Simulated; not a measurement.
**Al5W: further runs on a relaxed guess**

The task, for Al5W: see whether it has a gap, which orbitals make up the states near it and how charge is shared, tighten the relaxation and test it by its phonons.

Computed with an electronic-structure code (DFT PBE, scalar-relativistic, plane waves, PAW, unless a step's input says otherwise).

**1. Starting point**

Symmetry: P6_322, No. 182, hexagonal system. The conventional cell has a = 4.911 Å, b = 4.911 Å, c = 8.884 Å, α = 90.00°, β = 90.00°, γ = 120.00°. Al (site symmetry 32) has 9 Al at 2.77 to 2.84 Å and 3 W at 2.84 Å in its first shell of neighbours. Al (site symmetry 32) is surrounded by 9 Al at 2.75 to 2.84 Å and 3 W at 2.84 Å. Around Al (site symmetry 2) lie 10 Al at 2.75 to 2.88 Å and 2 W at 2.75 Å. W (site symmetry 32) has 12 Al at 2.75 to 2.84 Å in its first shell of neighbours.

Coordinates:

```
Al W
1.0
     4.91050    0.00000    0.00000
    -2.45525    4.25262    0.00000
     0.00000    0.00000    8.88438
Al W
10 2
Direct
  0.00000 0.00000 0.75000
  0.00000 0.00000 0.25000
  0.33333 0.66667 0.75000
  0.66667 0.33333 0.25000
  0.33816 0.33816 0.00000
  0.00000 0.33816 0.50000
  0.33816 0.00000 0.50000
  0.66184 0.00000 0.00000
  0.00000 0.66184 0.00000
  0.66184 0.66184 0.50000
  0.33333 0.66667 0.25000
  0.66667 0.33333 0.75000
```

At a tolerance of 0.05 Å it has space group P6_322 (No. 182); it has 15.46 Å³/atom, an uncorrected energy of -0.15 eV/atom over the elements.

**2. Static run: bands, density of states and charges**

The input, input.yaml:

```yaml
crystal:
  lattice:
    - [4.9105017238, -2.9e-09, 0.0]
    - [-2.4552508594, 4.2526192396, 0.0]
    - [0.0, 0.0, 8.8843844175]
  atoms:
    - { symbol: Al, position: [0.0, 0.0, 0.75] }
    - { symbol: Al, position: [0.0, 0.0, 0.25] }
    - { symbol: Al, position: [0.3333333333, 0.6666666667, 0.75] }
    - { symbol: Al, position: [0.6666666667, 0.3333333333, 0.25] }
    - { symbol: Al, position: [0.3381568841, 0.3381568841, 0.0] }
    - { symbol: Al, position: [0.0, 0.3381568841, 0.5] }
    - { symbol: Al, position: [0.3381568841, 0.0, 0.5] }
    - { symbol: Al, position: [0.6618431159, 0.0, 0.0] }
    - { symbol: Al, position: [0.0, 0.6618431159, 0.0] }
    - { symbol: Al, position: [0.6618431159, 0.6618431159, 0.5] }
    - { symbol: W, position: [0.3333333333, 0.6666666667, 0.25] }
    - { symbol: W, position: [0.6666666667, 0.3333333333, 0.75] }
basis:
  ecutwfc: 420
kpoints:
  mp_grid: { grid: [12, 12, 4] }
  band_path:
    path:
      - [[0.0, 0.0, 0.0], [0.5, 0.0, 0.0], [0.33333333, 0.33333333, 0.0], [0.0, 0.0, 0.0], [0.0, 0.0, 0.5], [0.5, 0.0, 0.5], [0.33333333, 0.33333333, 0.5], [0.0, 0.0, 0.5]]
      - [[0.5, 0.0, 0.5], [0.5, 0.0, 0.0]]
      - [[0.33333333, 0.33333333, 0.5], [0.33333333, 0.33333333, 0.0]]
    npoints: 10
hamiltonian:
  xc: pbe
scf:
  occupations: { method: gaussian, width: 0.1 }
  n_extra_bands: 30
output:
  forces: true
  stress: true
  eigenvalues: true
  populations: true
  dos: { projected: true, de: 0.02, nscf_kmesh: { grid: [15, 15, 5] } }
  bader: false
```

Command:

```bash
> dft run input.yaml --threads 1 --pin off --max-ram 2560MiB --backend cpu --events-out ev --progress --plain --runs-dir out
```

The log of the run:

```text
Warning: RAYON_NUM_THREADS=1 ignored (pool sized by the plan → 1); use --threads N
scf.n_extra_bands = 30 over 29 filled bands (N_el = 58.0): the run solves 59 bands
Engine: dft, x86_64-unknown-linux-gnu
Pseudopotentials: kind: paw
Pseudopotential: Al, paw, valence charge 3, recommended cutoff 420 eV (normal), Al.paw
Pseudopotential: W, paw, valence charge 14, recommended cutoff 420 eV (normal), W.paw
Functional definition: PBE
  parameter kappa = 0.804
  parameter beta = 0.06672455060314922
  exchange = pbe_x(kappa = kappa, mu = beta*pi^2/3)
  correlation = pbe_c(beta = beta)
Crystal: 12 atoms, lattice volume = 185.528 Å³
Basis set: ecut = 420 eV, 3611 PW (Γ), exchange–correlation on 72×72×120 points (8 copies of the dense FFT grid, shifted against one another)
Bands: 59, of which v1, the nominal top of the filled ones, is band 29 counted from 1 (28 counted from 0)
Symmetry: 12 space group operations
Space group: P6322 (ITA 182), of the structure as read, at distance tolerance 5.7e-5 Å
k-points: 57 of 576 (time reversal used)
Non-local potential: Al, projectors of the file, l = 0: 2, l = 1: 2, l = 2: 1
Non-local potential: W, projectors of the file, l = 0: 3, l = 1: 2, l = 2: 2, l = 3: 1
PAW form: soft (Blöchl's): semilocal exchange-correlation on the pseudo side does not see the compensation charge
PAW one-centre angular grid: Al, 110 points (default); XC on 64 Gauss nodes
PAW one-centre angular grid: W, 590 points (default); XC on 64 Gauss nodes
Initial density: superposition of atomic densities (neutral atoms: chi_scale 0, normalization atom), corrected by the library's trained network
Initial wavefunctions: pseudopotential atomic-orbital guess
Functional: x = pbe(κ = 0.804, μ = 0.2195149727645171), c = pbe(β = 0.06672455060314922)
SCF iter   1: F=—  HF=-26146.547885 eV  |F-HF|=—  |Δ(HF+E_count)|=         —  Δρ=2.57e-3  dr2=1.82e-2  ethr=1.77e-3  ⟨swp⟩=5.8  Hψ=16841  notcnv=0  defer=696
preconditioner: auto → Kerker (q_TF=auto, 2.248 Å⁻¹)  [metal: Δε(μ)=0.008 eV  Ē_g=9.299 eV  σ=0.100 eV  W_gap=0.05  n_scr=36 (ndim 8)  ℏωp=17.7 eV  f_vac=0.000  D(μ)=1.25/eV (n_scr^D=2)]
SCF iter   2: F=—  HF=-26146.546430 eV  |F-HF|=—  |Δ(HF+E_count)|=   1.45e-3  Δρ=1.48e-3  dr2=5.66e-3  ethr=3.14e-5  ⟨swp⟩=1.0  Hψ=3876  notcnv=0  defer=755
SCF iter   3: F=—  HF=-26146.546108 eV  |F-HF|=—  |Δ(HF+E_count)|=   3.22e-4  Δρ=1.79e-4  dr2=6.91e-5  ethr=9.75e-6  ⟨swp⟩=2.3  Hψ=2840  notcnv=0  defer=755
SCF iter   4: F=—  HF=-26146.546027 eV  |F-HF|=—  |Δ(HF+E_count)|=   8.10e-5  Δρ=2.45e-5  dr2=1.07e-6  ethr=1.19e-7  ⟨swp⟩=2.2  Hψ=3141  notcnv=0  defer=755
iter 5 did not close the SCF: its close was put off for the readings that it lacked (scf_convergence_deferred on its scf_iter line)
SCF iter   5: F=-26146.546027 eV  HF=-26146.546027 eV  |F-HF|=5.13e-8  |Δ(HF+E_count)|=   1.55e-7  Δρ=5.36e-6  dr2=7.47e-8  ethr=1.84e-9  ⟨swp⟩=2.2  Hψ=3396  notcnv=0  defer=755
SCF iter   6: F=-26146.546027 eV  HF=-26146.546027 eV  |F-HF|=7.31e-10  |Δ(HF+E_count)|=   1.98e-8  Δρ=8.46e-7  dr2=1.46e-9  ethr=1.29e-10  ⟨swp⟩=13.1  Hψ=20514  notcnv=0
SCF 1 converged in 6 iterations: F = -26146.546027 eV  dr2 = 1.46e-9
NSCF: frozen V_eff on 93 k-points
NSCF: frozen V_eff on 81 k-points
SCF converged after 6 iterations
Free energy (F): -26146.546027 eV
Harris-Foulkes:  -26146.546027 eV  (|F-HF|=7.31e-10)
Internal energy: -26146.539677 eV  (E = F + TS)
E sigma→0 (E₀):  -26146.542852 eV
Entropy (-TS):   -0.006350 eV (-0.529 meV/atom)
Fermi energy:    10.867456 eV
--- Per-component energies (eV) ---
  E_band       = -287.979394
  E_kinetic    = 1137.221812
  E_local      = -2617.724202  (includes V_loc(G=0)·N_el)
  E_nonlocal   = 106.031804
  E_hartree    = 1073.754365
  E_xc         = -935.033361
  E_vxc        = -772.236730  (∫ρ·V_xc dr)
  E_paw        = -21800.358748  (= ΣΔE_a)
  E_vpaw       = -288.780856  (= ΣTr[D̂ρ^β])
  E_aug_tail   = -0.000141  (compensation charges beyond the density's cutoff)
  E_ewald      = -3110.431205
  E_smearing   = -0.006350  (= −TS)
  E_closure    = -0.000000  (closes the sum)
  Σ components = -26146.546027   (vs F -26146.546027, Δ=0.00e0)
--- Forces (eV/Å), atoms counted from 1 ---
  atom   1  Al    -0.00000000     0.00000000    -0.00000000
  atom   2  Al     0.00000000    -0.00000000     0.00000000
  atom   3  Al     0.00000000    -0.00000000     0.00000000
  atom   4  Al    -0.00000000     0.00000000     0.00000000
  atom   5  Al     0.00074661     0.00129317     0.00000000
  atom   6  Al    -0.00074661     0.00129317     0.00000000
  atom   7  Al     0.00149323    -0.00000000     0.00000000
  atom   8  Al    -0.00149323     0.00000000     0.00000000
  atom   9  Al     0.00074661    -0.00129317     0.00000000
  atom  10  Al    -0.00074661    -0.00129317    -0.00000000
  atom  11  W     -0.00000000     0.00000000     0.00000000
  atom  12  W      0.00000000    -0.00000000     0.00000000
  max |Σ_I F_I| component: 3.22e-17 eV/Å
--- Stress (GPa, compression-positive) ---
        0.024549       0.000000       0.000000
        0.000000       0.024549       0.000000
        0.000000       0.000000       0.020284
  P = ⅓ Tr σ = 0.0231 GPa (0.231 kbar)
--- Band table (eV; the first three rows and the last of 57) ---
  k-point 0: bands = ["-62.6369", "-62.6369", "-27.0185", "-27.0169", "-26.8583", "-26.8583", "-26.8581", "-26.8581", "-0.3197", "1.4933", "1.7807", "6.0687", "6.5794", "6.5794", "6.8420", "6.9503", "6.9503", "7.0405", "7.5664", "7.8671", "7.8671", "8.4454", "8.4454", "8.5581", "9.0376", "9.2247", "9.2247", "9.7872", "10.1873", "10.1873", "10.8386", "10.8386", "11.3900", "12.3220", "12.3220", "12.5551", "13.5348", "13.5348", "14.1925", "14.2872", "14.2872", "14.3375", "14.8959", "16.2946", "16.2946", "16.3215", "16.3215", "16.8065", "17.2427", "17.2754", "17.2754", "17.5921", "18.6662", "18.6662", "19.9295", "21.7378", "21.7378", "22.4406", "22.4406"]
  k-point 1: bands = ["-62.6369", "-62.6369", "-27.0182", "-27.0171", "-26.8583", "-26.8582", "-26.8582", "-26.8580", "-0.1934", "0.7913", "2.6738", "5.1086", "6.5749", "6.6440", "6.8159", "6.9058", "7.1978", "7.2043", "7.9400", "8.0480", "8.1519", "8.2524", "8.4319", "8.6261", "8.7096", "9.0546", "9.0611", "9.8341", "10.0137", "10.3053", "10.9601", "11.3981", "11.7595", "11.8246", "12.2254", "12.9297", "13.1601", "13.2252", "13.7872", "14.1894", "14.1986", "14.6095", "15.0536", "15.7257", "15.8960", "16.0323", "16.4747", "16.7446", "17.2647", "17.8311", "18.0923", "18.3525", "18.6829", "19.2284", "20.9871", "21.0944", "21.3399", "21.5900", "21.9034"]
  k-point 2: bands = ["-62.6369", "-62.6369", "-27.0177", "-27.0177", "-26.8583", "-26.8583", "-26.8581", "-26.8581", "0.1816", "0.1816", "3.8456", "3.8456", "6.6560", "6.6560", "6.7607", "6.7607", "7.5269", "7.5269", "7.7793", "7.7793", "8.2173", "8.2173", "8.4313", "8.4313", "9.3100", "9.3100", "9.4371", "9.4371", "9.8251", "9.8251", "11.4171", "11.4171", "11.9034", "11.9034", "12.2302", "12.2302", "13.7816", "13.7816", "13.8334", "13.8334", "14.0024", "14.0024", "15.1227", "15.1227", "15.6130", "15.6130", "16.5080", "16.5080", "18.3210", "18.3210", "19.1760", "19.1760", "19.7042", "19.7042", "20.2480", "20.2480", "20.6033", "20.6033", "21.1709"]
  k-point 56: bands = ["-62.6369", "-62.6369", "-27.0175", "-27.0175", "-26.8595", "-26.8595", "-26.8595", "-26.8595", "2.7684", "2.7684", "2.8293", "2.8293", "3.0777", "3.0777", "5.9735", "5.9735", "6.2941", "6.2941", "6.9427", "6.9427", "8.6108", "8.6108", "9.3907", "9.3907", "9.5440", "9.5440", "10.3623", "10.3623", "11.3026", "11.3026", "11.9818", "11.9818", "12.6825", "12.6825", "13.3087", "13.3087", "14.1020", "14.1020", "14.5445", "14.5445", "15.0775", "15.0775", "16.1351", "16.1351", "16.9787", "16.9787", "17.0699", "17.0699", "18.0327", "18.0327", "18.4070", "18.4070", "19.1225", "19.1225", "20.0122", "20.0122", "20.2715", "20.2715", "20.5745"]
--- Löwdin populations: 12 sites ---
  site symbol       q [e]
     0     Al      2.9296
     1     Al      2.9296
     2     Al      3.0183
     3     Al      3.0183
     4     Al      2.9463
     5     Al      2.9463
     6     Al      2.9463
     7     Al      2.9463
     8     Al      2.9463
     9     Al      2.9463
    10      W     13.9293
    11      W     13.9293
  spilling = 0.009794 (of n_electrons = 58.000000)
```

It took 2.4 min on 1 thread of Intel Xeon Platinum 8259CL at 2.50GHz (Skylake/Cascade Lake), shared host; peak memory 0.93 GiB.

By site:

| atom | Löwdin electrons |
| --- | --- |
| Al1 | 2.93 |
| Al2 | 2.93 |
| Al3 | 3.02 |
| Al4 | 3.02 |
| Al5 | 2.95 |
| Al6 | 2.95 |
| Al7 | 2.95 |
| Al8 | 2.95 |
| Al9 | 2.95 |
| Al10 | 2.95 |
| W11 | 13.93 |
| W12 | 13.93 |

The Löwdin counts miss 0.57 of the 58 electrons, which the atomic orbitals do not span, so they are no charges.

From bands.tsv, the levels nearest the Fermi level at the path's corners, in eV from the Fermi level:

```tsv
point	band 26	band 27	band 28	band 29	band 30	band 31	band 32	band 33
Γ	-1.64	-1.64	-1.08	-0.68	-0.68	-0.03	-0.03	0.52
M	-1.24	-1.12	-0.82	0.55	1.23	1.43	1.51	1.78
K	-1.03	-0.98	-0.65	-0.25	-0.25	1.43	1.43	1.44
Γ	-1.64	-1.64	-1.08	-0.68	-0.68	-0.03	-0.03	0.52
A	-1.56	-1.43	-1.43	-1.04	-1.04	0.55	0.55	1.04
L	-1.53	-1.16	-1.16	0.62	0.62	1.71	1.71	2.27
H	-1.32	-0.51	-0.51	0.43	0.43	1.11	1.11	1.81
A	-1.56	-1.43	-1.43	-1.04	-1.04	0.55	0.55	1.04
L	-1.53	-1.16	-1.16	0.62	0.62	1.71	1.71	2.27
M	-1.24	-1.12	-0.82	0.55	1.23	1.43	1.51	1.78
H	-1.32	-0.51	-0.51	0.43	0.43	1.11	1.11	1.81
K	-1.03	-0.98	-0.65	-0.25	-0.25	1.43	1.43	1.44
```

Counts of states by energy window (eV from the Fermi level), total and by projection:

| from | to | total | Al 3s | Al 3p | W 5d |
| --- | --- | --- | --- | --- | --- |
| -8 | -7 | 2.74 | 0.84 | 1.62 | 0.17 |
| -7 | -6 | 3.16 | 0.91 | 1.82 | 0.33 |
| -6 | -5 | 3.37 | 0.81 | 1.96 | 0.42 |
| -5 | -4 | 4.35 | 1.05 | 2.34 | 0.79 |
| -4 | -3 | 5.24 | 0.78 | 2.89 | 1.37 |
| -3 | -2 | 5.21 | 0.56 | 2.65 | 1.81 |
| -2 | -1 | 9.15 | 0.84 | 3.52 | 4.44 |
| -1 | 0 | 3.82 | 0.54 | 1.52 | 1.59 |
| 0 | 1 | 3.07 | 0.40 | 1.43 | 1.04 |
| 1 | 2 | 7.47 | 1.47 | 2.88 | 2.27 |
| 2 | 3 | 6.61 | 1.49 | 2.81 | 1.44 |
| 3 | 4 | 5.94 | 1.41 | 2.54 | 1.07 |
| 4 | 5 | 5.65 | 1.21 | 2.68 | 0.78 |
| 5 | 6 | 5.94 | 1.10 | 2.98 | 0.52 |

A further 21 or so states lie below the table's range.

**3. Variant: n_extra_bands 4**

Edit input.yaml of step 2 so:

```diff
@@ -22,8 +22,2 @@
   mp_grid: { grid: [12, 12, 4] }
-  band_path:
-    path:
-      - [[0.0, 0.0, 0.0], [0.5, 0.0, 0.0], [0.33333333, 0.33333333, 0.0], [0.0, 0.0, 0.0], [0.0, 0.0, 0.5], [0.5, 0.0, 0.5], [0.33333333, 0.33333333, 0.5], [0.0, 0.0, 0.5]]
-      - [[0.5, 0.0, 0.5], [0.5, 0.0, 0.0]]
-      - [[0.33333333, 0.33333333, 0.5], [0.33333333, 0.33333333, 0.0]]
-    npoints: 10
 hamiltonian:
@@ -32,9 +26,6 @@
   occupations: { method: gaussian, width: 0.1 }
-  n_extra_bands: 30
+  n_extra_bands: 4
 output:
   forces: true
+  eigenvalues: true
   stress: true
-  eigenvalues: true
-  populations: true
-  dos: { projected: true, de: 0.02, nscf_kmesh: { grid: [15, 15, 5] } }
-  bader: false
```

Command:

```bash
> dft run input.yaml --threads 1 --pin off --max-ram 2560MiB --backend cpu --events-out ev --progress --plain --runs-dir out
```

The log of the run (excerpt; [...] marks lines left out):

```text
Warning: RAYON_NUM_THREADS=1 ignored (pool sized by the plan → 1); use --threads N
scf.n_extra_bands = 4 over 29 filled bands (N_el = 58.0): the run solves 33 bands
[...]
[... 4 set-up lines as earlier in the session ...]
[...]
Crystal: 12 atoms, lattice volume = 185.528 Å³
[...]
  atom   5  Al     0.00073435     0.00127193    -0.00000000
  atom   6  Al    -0.00073435     0.00127193    -0.00000000
  atom   7  Al     0.00146870    -0.00000000     0.00000000
  atom   8  Al    -0.00146870     0.00000000    -0.00000000
[...]
--- Stress (GPa, compression-positive) ---
        0.024618       0.000000       0.000000
        0.000000       0.024618      -0.000000
        0.000000       0.000000       0.020483
  P = ⅓ Tr σ = 0.0232 GPa (0.232 kbar)
--- Band table (eV; the first three rows and the last of 57) ---
[...]
```

It took 24 s on 1 thread of Intel Xeon Platinum 8259CL at 2.50GHz (Skylake/Cascade Lake), shared host; peak memory 0.58 GiB.

| run | ending | energy change | pressure (GPa) | gap (eV) | force (eV/Å) | cycles | time |
| --- | --- | --- | --- | --- | --- | --- | --- |
| step 2 | converged | 0 | 0.0 | 0.00 | 0.00 | 6 | 2.4 min |
| variant | converged | 0.0 meV/atom | 0.0 | 0.00 | 0.00 | 6 | 24 s |

Energy and cycle count are those of the reference, so the change (band count) left the result and the number of cycles as they were.

(Continued in part 2 of 3.)
